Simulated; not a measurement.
# Er3O: one candidate of a structure search, part 2 of 2

The task: take a trial cell of Er3O to zero force and stress.

DFT PBE, scalar-relativistic, plane waves, PAW; 4f electrons in the core of a trivalent norm-conserving potential. Earlier steps stand in the parts before.

### Step 4. Final relaxation

The end of the coarse run is made exact in the group found at a tolerance of 0.06 Å and reduced to its primitive cell.

input.yaml reads:

```yaml
crystal:
  lattice:
    - [0.0, 3.6190884735, 3.6190884735]
    - [3.6190884735, 0.0, 3.6190884735]
    - [3.6190884735, 3.6190884735, 0.0]
  atoms:
    - { symbol: Er, position: [0.25, 0.25, 0.25] }
    - { symbol: Er, position: [0.75, 0.75, 0.75] }
    - { symbol: Er, position: [0.5, 0.5, 0.5] }
    - { symbol: O, position: [0.0, 0.0, 0.0] }
basis:
  ecutwfc: 770
kpoints:
  mp_grid: { grid: [12, 12, 12] }
hamiltonian:
  xc: pbe
  pseudopotentials:
    kind: paw
    paw: { Er: "pseudopotentials/pbe/nc/lanthanide_3plus/Er.nc.paw" }
scf:
  occupations: { method: gaussian, width: 0.1 }
output:
  forces: true
  stress: true
  eigenvalues: true
relax:
  adjacent_minimum: "off"
  f_tol: 0.01
  max_steps: 80
  cell: { stress_tol: 0.05 }
```

Run with:

```
dft run input.yaml --threads 1 --pin off --max-ram 2560MiB --backend cpu --events-out ev --progress --plain --runs-dir out
```

The log of the run:

```text
Warning: RAYON_NUM_THREADS=1 ignored (pool sized by the plan → 1); use --threads N
Er: read from a norm-conserving record beside PAW files; such a site has no one-centre terms, and under a hybrid no exact exchange with its core (scaled_semilocal), whatever hamiltonian.pseudopotentials.frozen_core_exchange says
Engine: dft, aarch64-unknown-linux-gnu
Pseudopotentials: kind: paw
Pseudopotential: Er, nc, valence charge 11, recommended cutoff 761.918815 eV (normal), <dir>
Pseudopotential: O, paw, valence charge 6, recommended cutoff 420 eV (normal), O.paw
Functional definition: PBE
  parameter kappa = 0.804
  parameter beta = 0.06672455060314922
  exchange = pbe_x(kappa = kappa, mu = beta*pi^2/3)
  correlation = pbe_c(beta = beta)
Crystal: 4 atoms, lattice volume = 94.804 Å³
Basis set: ecut = 770 eV, 4645 PW (Γ), exchange–correlation on 96×96×96 points (8 copies of the dense FFT grid, shifted against one another)
Bands: 24, of which v1, the nominal top of the filled ones, is band 20 counted from 1 (19 counted from 0)
Symmetry: 48 space group operations
Space group: Fm-3m (ITA 225), of the structure as read, at distance tolerance 4.6e-5 Å
k-points: 72 of 1728
Non-local potential: Er, projectors of the file, l = 0: 2, l = 1: 2, l = 2: 2, l = 3: 1
Non-local potential: O, projectors of the file, l = 0: 2, l = 1: 2, l = 2: 1
PAW form: soft (Blöchl's): semilocal exchange-correlation on the pseudo side does not see the compensation charge
PAW one-centre angular grid: O, 110 points (default); XC on 64 Gauss nodes
Initial density: superposition of atomic densities (chi_scale 0.1, normalization cell, long waves kept (reshape's long-wave potential 0.01 eV rms))
Initial wavefunctions: pseudopotential atomic-orbital guess
Functional: x = pbe(κ = 0.804, μ = 0.2195149727645171), c = pbe(β = 0.06672455060314922)
SCF iter   1: F=—  HF=-4263.146326 eV  |F-HF|=—  |Δ(HF+E_count)|=         —  Δρ=2.86e-1  dr2=1.37e2  ethr=3.10e-3  ⟨swp⟩=5.8  Hψ=7800  notcnv=0
preconditioner: auto → Kerker (q_TF=auto, 2.353 Å⁻¹)  [metal: Δε(μ)=0.003 eV  Ē_g=3.831 eV  σ=0.100 eV  W_gap=0.02  n_scr=14 (ndim 8)  ℏωp=14.8 eV  f_vac=0.000  D(μ)=5.37/eV (n_scr^D=58)]
SCF iter   2: F=—  HF=-4258.071976 eV  |F-HF|=—  |Δ(HF+E_count)|=    5.07e0  Δρ=2.22e-1  dr2=4.09e1  ethr=3.10e-3  ⟨swp⟩=5.6  Hψ=6699  notcnv=0
SCF iter   3: F=—  HF=-4249.521313 eV  |F-HF|=—  |Δ(HF+E_count)|=    8.55e0  Δρ=6.75e-2  dr2=4.84e0  ethr=3.10e-3  ⟨swp⟩=4.7  Hψ=4357  notcnv=0  defer=5
SCF iter   4: F=—  HF=-4248.996137 eV  |F-HF|=—  |Δ(HF+E_count)|=   5.25e-1  Δρ=2.75e-2  dr2=9.14e-1  ethr=3.10e-3  ⟨swp⟩=3.8  Hψ=3602  notcnv=0  defer=5
SCF iter   5: F=—  HF=-4248.923288 eV  |F-HF|=—  |Δ(HF+E_count)|=   7.28e-2  Δρ=5.15e-3  dr2=2.89e-2  ethr=2.34e-3  ⟨swp⟩=2.9  Hψ=3012  notcnv=0  defer=3
SCF iter   6: F=—  HF=-4248.924692 eV  |F-HF|=—  |Δ(HF+E_count)|=   1.40e-3  Δρ=4.99e-3  dr2=2.81e-2  ethr=7.41e-5  ⟨swp⟩=1.1  Hψ=1735  notcnv=0  defer=3
SCF iter   7: F=—  HF=-4248.922232 eV  |F-HF|=—  |Δ(HF+E_count)|=   2.46e-3  Δρ=2.36e-3  dr2=5.89e-3  ethr=7.21e-5  ⟨swp⟩=1.7  Hψ=1776  notcnv=0  defer=3
SCF iter   8: F=—  HF=-4248.921572 eV  |F-HF|=—  |Δ(HF+E_count)|=   6.60e-4  Δρ=1.43e-4  dr2=7.13e-5  ethr=1.51e-5  ⟨swp⟩=2.0  Hψ=1977  notcnv=0  defer=3
SCF iter   9: F=—  HF=-4248.921476 eV  |F-HF|=—  |Δ(HF+E_count)|=   9.65e-5  Δρ=1.18e-4  dr2=4.18e-5  ethr=1.83e-7  ⟨swp⟩=2.0  Hψ=2218  notcnv=0  defer=3
SCF iter  10: F=—  HF=-4248.921472 eV  |F-HF|=—  |Δ(HF+E_count)|=   4.10e-6  Δρ=1.36e-4  dr2=2.91e-5  ethr=1.07e-7  ⟨swp⟩=1.0  Hψ=1727  notcnv=0  defer=3
SCF iter  11: F=-4248.921468 eV  HF=-4248.921468 eV  |F-HF|=7.88e-10  |Δ(HF+E_count)|=   3.33e-6  Δρ=3.10e-6  dr2=1.02e-8  ethr=2.56e-10  ⟨swp⟩=8.7  Hψ=10369  notcnv=0
SCF 1 converged in 11 iterations: F = -4248.921468 eV  dr2 = 1.02e-8
relax step   1: F+E_penalty+E_count = -4248.92146842 eV  Δ(F+E_penalty+E_count) = +0.000e0 eV  max|allowed force component| = 1.735e-18 eV/Å  Δτ_max = 0.0000 Å  P = +0.279 GPa  Ω = 94.804 Å³  (11 SCF iters, dr2 threshold 1.00e-7 eV, accepted)
Crystal: 4 atoms, lattice volume = 95.648 Å³
Initial density: handed on by an earlier stage of this run
Initial wavefunctions: those handed on with the density
iter 1 solved again at ethr=3.07e-5 eV; its pass at ethr=3.10e-3 eV (dr2=1.20e-2 eV) is discarded
SCF iter   1: F=—  HF=-4248.923368 eV  |F-HF|=—  |Δ(HF+E_count)|=         —  Δρ=2.74e-3  dr2=1.18e-2  ethr=3.07e-5  ⟨swp⟩=2.0  Hψ=9314  notcnv=0
preconditioner: auto → Kerker (q_TF=auto, 2.349 Å⁻¹)  [metal: Δε(μ)=0.009 eV  Ē_g=2.860 eV  σ=0.100 eV  W_gap=0.05  n_scr=14 (ndim 8)  ℏωp=13.7 eV  f_vac=0.000  D(μ)=6.16/eV (n_scr^D=58)]
SCF iter   2: F=—  HF=-4248.922259 eV  |F-HF|=—  |Δ(HF+E_count)|=   1.11e-3  Δρ=7.08e-4  dr2=1.30e-3  ethr=3.03e-5  ⟨swp⟩=2.0  Hψ=1821  notcnv=0
SCF iter   3: F=—  HF=-4248.922040 eV  |F-HF|=—  |Δ(HF+E_count)|=   2.19e-4  Δρ=2.02e-4  dr2=1.27e-4  ethr=3.33e-6  ⟨swp⟩=2.0  Hψ=1821  notcnv=0
SCF iter   4: F=—  HF=-4248.921915 eV  |F-HF|=—  |Δ(HF+E_count)|=   1.25e-4  Δρ=1.50e-4  dr2=1.97e-5  ethr=3.27e-7  ⟨swp⟩=2.0  Hψ=2045  notcnv=0
SCF iter   5: F=—  HF=-4248.921913 eV  |F-HF|=—  |Δ(HF+E_count)|=   2.10e-6  Δρ=3.96e-5  dr2=1.34e-6  ethr=5.04e-8  ⟨swp⟩=2.0  Hψ=2216  notcnv=0
SCF iter   6: F=-4248.921912 eV  HF=-4248.921912 eV  |F-HF|=1.77e-7  |Δ(HF+E_count)|=   1.26e-7  Δρ=1.56e-5  dr2=1.94e-7  ethr=4.99e-10  ⟨swp⟩=7.2  Hψ=7959  notcnv=0
SCF 2 converged in 6 iterations: F = -4248.921912 eV  dr2 = 1.94e-7
relax step   2: F+E_penalty+E_count = -4248.92191224 eV  Δ(F+E_penalty+E_count) = -4.438e-4 eV  max|allowed force component| = 9.252e-18 eV/Å  Δτ_max = 0.0000 Å  P = -0.091 GPa  Ω = 95.648 Å³  energy of the carried Pulay correction = -4.422e-5 eV  (6 SCF iters, dr2 threshold 1.94e-7 eV, accepted)
Crystal: 4 atoms, lattice volume = 95.439 Å³
iter 1 solved again at ethr=1.86e-6 eV; its pass at ethr=3.10e-3 eV (dr2=7.26e-4 eV) is discarded
SCF iter   1: F=—  HF=-4248.922159 eV  |F-HF|=—  |Δ(HF+E_count)|=         —  Δρ=6.68e-4  dr2=7.08e-4  ethr=1.86e-6  ⟨swp⟩=2.0  Hψ=9283  notcnv=0
preconditioner: auto → Kerker (q_TF=auto, 2.350 Å⁻¹)  [metal: Δε(μ)=0.004 eV  Ē_g=2.839 eV  σ=0.100 eV  W_gap=0.03  n_scr=14 (ndim 8)  ℏωp=13.7 eV  f_vac=0.000  D(μ)=6.14/eV (n_scr^D=58)]
SCF iter   2: F=—  HF=-4248.922095 eV  |F-HF|=—  |Δ(HF+E_count)|=   6.42e-5  Δρ=1.73e-4  dr2=7.80e-5  ethr=1.82e-6  ⟨swp⟩=2.0  Hψ=1819  notcnv=0
SCF iter   3: F=—  HF=-4248.922081 eV  |F-HF|=—  |Δ(HF+E_count)|=   1.34e-5  Δρ=5.11e-5  dr2=8.24e-6  ethr=2.00e-7  ⟨swp⟩=2.0  Hψ=1823  notcnv=0
SCF iter   4: F=—  HF=-4248.921984 eV  |F-HF|=—  |Δ(HF+E_count)|=   9.76e-5  Δρ=3.84e-5  dr2=1.29e-6  ethr=2.11e-8  ⟨swp⟩=2.0  Hψ=2047  notcnv=0
SCF iter   5: F=—  HF=-4248.921984 eV  |F-HF|=—  |Δ(HF+E_count)|=   1.42e-7  Δρ=8.64e-6  dr2=5.77e-8  ethr=3.31e-9  ⟨swp⟩=2.0  Hψ=2214  notcnv=0
SCF iter   6: F=-4248.921984 eV  HF=-4248.921984 eV  |F-HF|=1.08e-8  |Δ(HF+E_count)|=   5.12e-9  Δρ=3.92e-6  dr2=1.20e-8  ethr=5.35e-11  ⟨swp⟩=5.9  Hψ=6768  notcnv=0
SCF 3 converged in 6 iterations: F = -4248.921984 eV  dr2 = 1.20e-8
relax step   3: F+E_penalty+E_count = -4248.92198370 eV  Δ(F+E_penalty+E_count) = -7.146e-5 eV  max|allowed force component| = 1.446e-17 eV/Å  Δτ_max = 0.0000 Å  P = -0.001 GPa  Ω = 95.439 Å³  energy of the carried Pulay correction = -3.327e-5 eV  (6 SCF iters, dr2 threshold 2.08e-8 eV, accepted)
Initial wavefunctions: pseudopotential atomic-orbital guess (no wavefunctions were taken with the density)
iter 1 solved again at ethr=7.14e-8 eV; its pass at ethr=3.10e-3 eV (dr2=2.78e-5 eV) is discarded
SCF iter   1: F=—  HF=-4248.922117 eV  |F-HF|=—  |Δ(HF+E_count)|=         —  Δρ=6.44e-6  dr2=1.36e-8  ethr=7.14e-8  ⟨swp⟩=4.2  Hψ=13242  notcnv=0
preconditioner: auto → Kerker (q_TF=auto, 2.350 Å⁻¹)  [metal: Δε(μ)=0.002 eV  Ē_g=2.845 eV  σ=0.100 eV  W_gap=0.01  n_scr=14 (ndim 8)  ℏωp=13.7 eV  f_vac=0.000  D(μ)=6.14/eV (n_scr^D=58)]
SCF iter   2: F=—  HF=-4248.922018 eV  |F-HF|=—  |Δ(HF+E_count)|=   9.87e-5  Δρ=2.76e-6  dr2=1.05e-9  ethr=3.48e-11  ⟨swp⟩=3.0  Hψ=3408  notcnv=0
SCF iter   3: F=—  HF=-4248.922018 eV  |F-HF|=—  |Δ(HF+E_count)|=   9.85e-9  Δρ=6.93e-7  dr2=4.28e-11  ethr=2.68e-12  ⟨swp⟩=2.0  Hψ=2308  notcnv=0
iter 4 did not close the SCF: its close was put off for the readings that it lacked (scf_convergence_deferred on its scf_iter line)
SCF iter   4: F=-4248.922018 eV  HF=-4248.922018 eV  |F-HF|=1.82e-12  |Δ(HF+E_count)|=  6.79e-10  Δρ=6.47e-8  dr2=3.66e-12  ethr=1.00e-12  ⟨swp⟩=1.0  Hψ=1728  notcnv=0
iter 5 did not close the SCF: its close was put off for the readings that it lacked (scf_convergence_deferred on its scf_iter line)
SCF iter   5: F=-4248.922018 eV  HF=-4248.922018 eV  |F-HF|=0.00e0  |Δ(HF+E_count)|=  1.82e-12  Δρ=1.59e-8  dr2=1.95e-13  ethr=1.00e-12  ⟨swp⟩=1.0  Hψ=1728  notcnv=0
iter 6 did not close the SCF: its close was put off for the readings that it lacked (scf_convergence_deferred on its scf_iter line)
SCF iter   6: F=-4248.922018 eV  HF=-4248.922018 eV  |F-HF|=0.00e0  |Δ(HF+E_count)|=  9.09e-13  Δρ=2.04e-9  dr2=5.57e-15  ethr=1.00e-12  ⟨swp⟩=1.0  Hψ=1728  notcnv=0
iter 7 did not close the SCF: its close was put off for the readings that it lacked (scf_convergence_deferred on its scf_iter line)
SCF iter   7: F=-4248.922018 eV  HF=-4248.922018 eV  |F-HF|=0.00e0  |Δ(HF+E_count)|=  9.09e-13  Δρ=6.45e-10  dr2=4.16e-16  ethr=1.00e-12  ⟨swp⟩=1.0  Hψ=1728  notcnv=0
SCF iter   8: F=-4248.922018 eV  HF=-4248.922018 eV  |F-HF|=0.00e0  |Δ(HF+E_count)|=    0.00e0  Δρ=2.66e-10  dr2=1.52e-16  ethr=1.00e-12  ⟨swp⟩=2.1  Hψ=5020  notcnv=0
SCF 4 converged in 8 iterations: F = -4248.922018 eV  dr2 = 1.52e-16
relax step   4: F+E_penalty+E_count = -4248.92201814 eV  Δ(F+E_penalty+E_count) = -3.444e-5 eV  max|allowed force component| = 1.547e-17 eV/Å  Δτ_max = 0.0000 Å  P = +0.000 GPa  Ω = 95.439 Å³  stress off target by 3.74e-4 GPa  SCF on the basis re-selected at this cell (its energy is not comparable with the rows above)  (8 SCF iters)
basis re-selected at this cell: Δ(F+E_penalty+E_count) = -3.444e-5 eV, ΔP = +0.001 GPa vs the last step (what re-selecting the basis moved, of the pressure what is left beyond the Pulay correction that the steps carried, after the strain that the cell walked since its last selection, with what the two solves' SCF thresholds leave and, on support functions, any second-order correction that the steps lacked; it is no measure of the basis error at this ecutwfc). This SCF's stress stands 3.74e-4 GPa from its target on what of the cell is left free (relax.cell.stress_tol is 5.00e-2 GPa) and its largest allowed force component is 1.55e-17 eV/Å (relax.f_tol is 1.00e-2 eV/Å): within both
SCF converged after 8 iterations
Free energy (F): -4248.922018 eV
Harris-Foulkes:  -4248.922018 eV  (|F-HF|=0.00e0)
Internal energy: -4248.891330 eV  (E = F + TS)
E sigma→0 (E₀):  -4248.906674 eV
Entropy (-TS):   -0.030688 eV (-7.672 meV/atom)
Fermi energy:    10.332405 eV
--- Per-component energies (eV) ---
  E_band       = -409.143442
  E_kinetic    = 1082.401686
  E_local      = -1981.351717  (includes V_loc(G=0)·N_el)
  E_nonlocal   = 31.166133
  E_hartree    = 603.654018
  E_xc         = -1013.042731
  E_vxc        = -715.119585  (∫ρ·V_xc dr)
  E_paw        = -156.250488  (= ΣΔE_a)
  E_vpaw       = -33.548146  (= ΣTr[D̂ρ^β])
  E_aug_tail   = 0.000153  (compensation charges beyond the density's cutoff)
  E_ewald      = -2815.468383
  E_smearing   = -0.030688  (= −TS)
  E_closure    = 0.000000  (closes the sum)
  Σ components = -4248.922018   (vs F -4248.922018, Δ=0.00e0)
--- Forces (eV/Å), atoms counted from 1 ---
  atom   1  Er    -0.00000000    -0.00000000    -0.00000000
  atom   2  Er     0.00000000     0.00000000     0.00000000
  atom   3  Er     0.00000000     0.00000000     0.00000000
  atom   4  O     -0.00000000     0.00000000     0.00000000
  max |Σ_I F_I| component: 2.02e-18 eV/Å
--- Stress (GPa, compression-positive) ---
        0.000374       0.000000       0.000000
        0.000000       0.000374       0.000000
        0.000000       0.000000       0.000374
  P = ⅓ Tr σ = 0.0004 GPa (0.004 kbar)
--- Band table (eV; the first three rows and the last of 72) ---
  k-point 0: bands = ["-40.7481", "-40.6986", "-40.4244", "-14.7360", "-14.7360", "-14.7360", "-14.6481", "-14.6481", "-14.6481", "-14.1192", "-14.1192", "-14.1192", "-6.4435", "5.9126", "7.3636", "7.3636", "7.3636", "9.0725", "9.0725", "11.0486", "11.0486", "11.0486", "11.9276", "11.9276"]
  k-point 1: bands = ["-40.7467", "-40.6990", "-40.4254", "-14.7659", "-14.7513", "-14.7513", "-14.6346", "-14.6346", "-14.6087", "-14.1301", "-14.1172", "-14.1172", "-6.4407", "5.9102", "7.3519", "7.3519", "7.4844", "9.1605", "9.1605", "10.9127", "11.0089", "11.0089", "11.8769", "11.9419"]
  k-point 2: bands = ["-40.7426", "-40.7004", "-40.4283", "-14.8019", "-14.7813", "-14.7813", "-14.6097", "-14.6097", "-14.5494", "-14.1569", "-14.1116", "-14.1116", "-6.4335", "5.9318", "7.3277", "7.3277", "7.7987", "9.4043", "9.4043", "10.5933", "10.9158", "10.9158", "11.6883", "11.9670"]
  k-point 71: bands = ["-40.7124", "-40.7124", "-40.4472", "-15.0012", "-14.8021", "-14.8021", "-14.6840", "-14.4324", "-14.4275", "-14.1502", "-14.1502", "-14.0684", "-6.4018", "6.9208", "6.9208", "7.4383", "8.7592", "9.5621", "9.5621", "10.2928", "10.9075", "11.4921", "11.4921", "12.2553"]
--- Relaxed structure (3 steps of the walk, 3 accepted, 1 SCFs on fresh bases) ---
  F+E_penalty+E_count = -4248.92201814 eV   max|allowed force component| = 1.547e-17 eV/Å   (the final SCF, on the basis selected at the relaxed cell)
  cell:  # Å, volume = 95.4388 Å³
    - [9.235361809623257e-34, 3.627145684678431, 3.627145684678431]
    - [3.627145684678431, 1.082766556990313e-34, 3.627145684678431]
    - [3.627145684678431, 3.627145684678431, 1.2738430082238975e-34]
  atoms:
    - { symbol: Er, position: [0.25, 0.25, 0.25] }
    - { symbol: Er, position: [0.75, 0.75, 0.75] }
    - { symbol: Er, position: [0.5, 0.5, 0.5] }
    - { symbol: O, position: [-1.0050842716237106e-34, 1.1136987235204396e-34, 7.098157975280565e-35] }
```

Wall time 91 s (1 thread of Arm Neoverse V1, shared host); peak memory 0.6 GiB.

Relaxation path:

| step | energy from step 1 (eV/cell) | largest force component (eV/Å) | pressure (GPa) | volume (Å³) |
| --- | --- | --- | --- | --- |
| 1 | 0.0000 | 0.0000 | 0.28 | 94.80 |
| 2 | -0.0004 | 0.0000 | -0.09 | 95.65 |
| 3 | -0.0005 | 0.0000 | 0.00 | 95.44 |
| 4 | -0.0006 | 0.0000 | 0.00 | 95.44 |

Step 1 is the start. Step 4 repeats the geometry before it on a plane-wave basis chosen anew for that cell, so its energy need not be comparable with the rows above.

Lengths and angles in the start's conventional setting:

|  | before | after | change |
| --- | --- | --- | --- |
| a (Å) | 7.238 | 7.254 | +0.2 % |
| b (Å) | 7.238 | 7.254 | +0.2 % |
| c (Å) | 7.238 | 7.254 | +0.2 % |
| volume (Å³/atom) | 23.70 | 23.86 | +0.7 % |
| shortest distance (Å) | 3.134 | 3.141 | +0.2 % |
| space group (0.01 Å) | Fm-3m | Fm-3m | same |

The run keeps the 48 symmetry operations of the start, so it could not have lowered the symmetry.

### Step 5. Changed: scf.algorithm density_mixing, accuracy low, spin_polarized true, ecutwfc left out

input.yaml reads:

```yaml
crystal:
  lattice:
    - [0.0, 3.6271456847, 3.6271456847]
    - [3.6271456847, 0.0, 3.6271456847]
    - [3.6271456847, 3.6271456847, 0.0]
  atoms:
    - { symbol: Er, position: [0.25, 0.25, 0.25] }
    - { symbol: Er, position: [0.75, 0.75, 0.75] }
    - { symbol: Er, position: [0.5, 0.5, 0.5] }
    - { symbol: O, position: [0.0, 0.0, 0.0] }
kpoints:
  mp_grid: { grid: [12, 12, 12] }
hamiltonian:
  xc: pbe
  pseudopotentials:
    kind: paw
    paw: { Er: "pseudopotentials/pbe/nc/lanthanide_3plus/Er.nc.paw" }
scf:
  occupations: { method: gaussian, width: 0.1 }
  algorithm: density_mixing
output:
  forces: true
  eigenvalues: true
  stress: true
accuracy: low
magnetization:
  spin_polarized: true
```

Run with:

```
dft run input.yaml --threads 1 --pin off --max-ram 2560MiB --backend cpu --events-out ev --progress --plain --runs-dir out
```

The log of the run, cut to the lines that bear on the results:

```text
Warning: RAYON_NUM_THREADS=1 ignored (pool sized by the plan → 1); use --threads N
Er: read from a norm-conserving record beside PAW files; such a site has no one-centre terms, and under a hybrid no exact exchange with its core (scaled_semilocal), whatever hamiltonian.pseudopotentials.frozen_core_exchange says
band count auto-derived: 28 (N_el = 39.0; filled up to band 20; 24 by the electrons, moments and atoms)
[...]
Pseudopotentials: kind: paw
Pseudopotential: Er, nc, valence charge 11, recommended cutoff 761.918815 eV (normal), <dir>
Pseudopotential: O, paw, valence charge 6, recommended cutoff 420 eV (normal), O.paw
Functional definition: PBE
[...]
Crystal: 4 atoms, lattice volume = 95.439 Å³
Basis set: ecut = 761.918815 eV, 4573 PW (Γ), exchange–correlation on 96×96×96 points (8 copies of the dense FFT grid, shifted against one another)
[...]
SCF converged after 16 iterations
Magnetization: 0.0000 μB (19.5000 up, 19.5000 down)
Absolute magnetization: 0.0000 μB (∫|ρ↑−ρ↓|)
Spin contamination: 0.0000 ħ² per cell (⟨S²⟩ above its minimum at these occupations)
Per-site moments (μB) at R_I (Å): [(0.0, 1.295745126298137), (0.0, 1.2957451262981368), (0.0, 1.2957451262981368), (0.0, 1.2957451262981368)]
Free energy (F): -4248.921927 eV
[...]
E sigma→0 (E₀):  -4248.906583 eV
Entropy (-TS):   -0.030689 eV (-7.672 meV/atom)
Fermi energy:    10.332415 eV
[...]
--- Forces (eV/Å), atoms counted from 1 ---
  atom   1  Er     0.00000000     0.00000000    -0.00000000
  atom   2  Er     0.00000000     0.00000000     0.00000000
  atom   3  Er     0.00000000     0.00000000    -0.00000000
  atom   4  O     -0.00000000     0.00000000     0.00000000
[...]
--- Stress (GPa, compression-positive) ---
        0.000120       0.000000       0.000000
        0.000000       0.000120      -0.000000
       -0.000000       0.000000       0.000120
  P = ⅓ Tr σ = 0.0001 GPa (0.001 kbar)
--- Band table (eV; the first three rows and the last of 144) ---
[...]
```

Run time: 53 s. Hardware: 1 thread of Arm Neoverse V1, shared host; peak memory 0.88 GiB.

| run | ending | energy change | pressure (GPa) | gap (eV) | force (eV/Å) | cycles | time |
| --- | --- | --- | --- | --- | --- | --- | --- |
| step 4 | converged | 0 | 0.0 | 0.00 | 0.00 | - | 91 s |
| variant | converged | 0.0 meV/atom | 0.0 | 0.00 | 0.00 | 16 | 53 s |


### Step 6. Results

This closing draws on all 2 parts. Changes of volume or cell count from the first structure of part 1.

```
                                                              quantity                                                                      value
                                symmetry at the end (tolerance 0.05 Å)                                                space group Fm-3m (No. 225)
                                                     conventional cell  a = 7.254 Å, b = 7.254 Å, c = 7.254 Å, α = 90.00°, β = 90.00°, γ = 90.00°
                                                                volume                                                              23.86 Å³/atom
energy over the elements (uncorrected; H, N, O, F and Cl as molecules)                                                              +0.32 eV/atom
                                                       gap on the mesh                                                               none (metal)
```

**Reading.** The space group Fm-3m (No. 225) is kept, and the volume per atom grows by 21.4 % from the first guess. With a positive formation energy it can't be a ground state. No finished test with a distortion of lower symmetry is shown, so the end may be a saddle point. The runs treat Er without spin-orbit coupling. The lanthanide's 4f electrons sit in the core of its potential, so it is trivalent by construction and shows no f bands or moments.

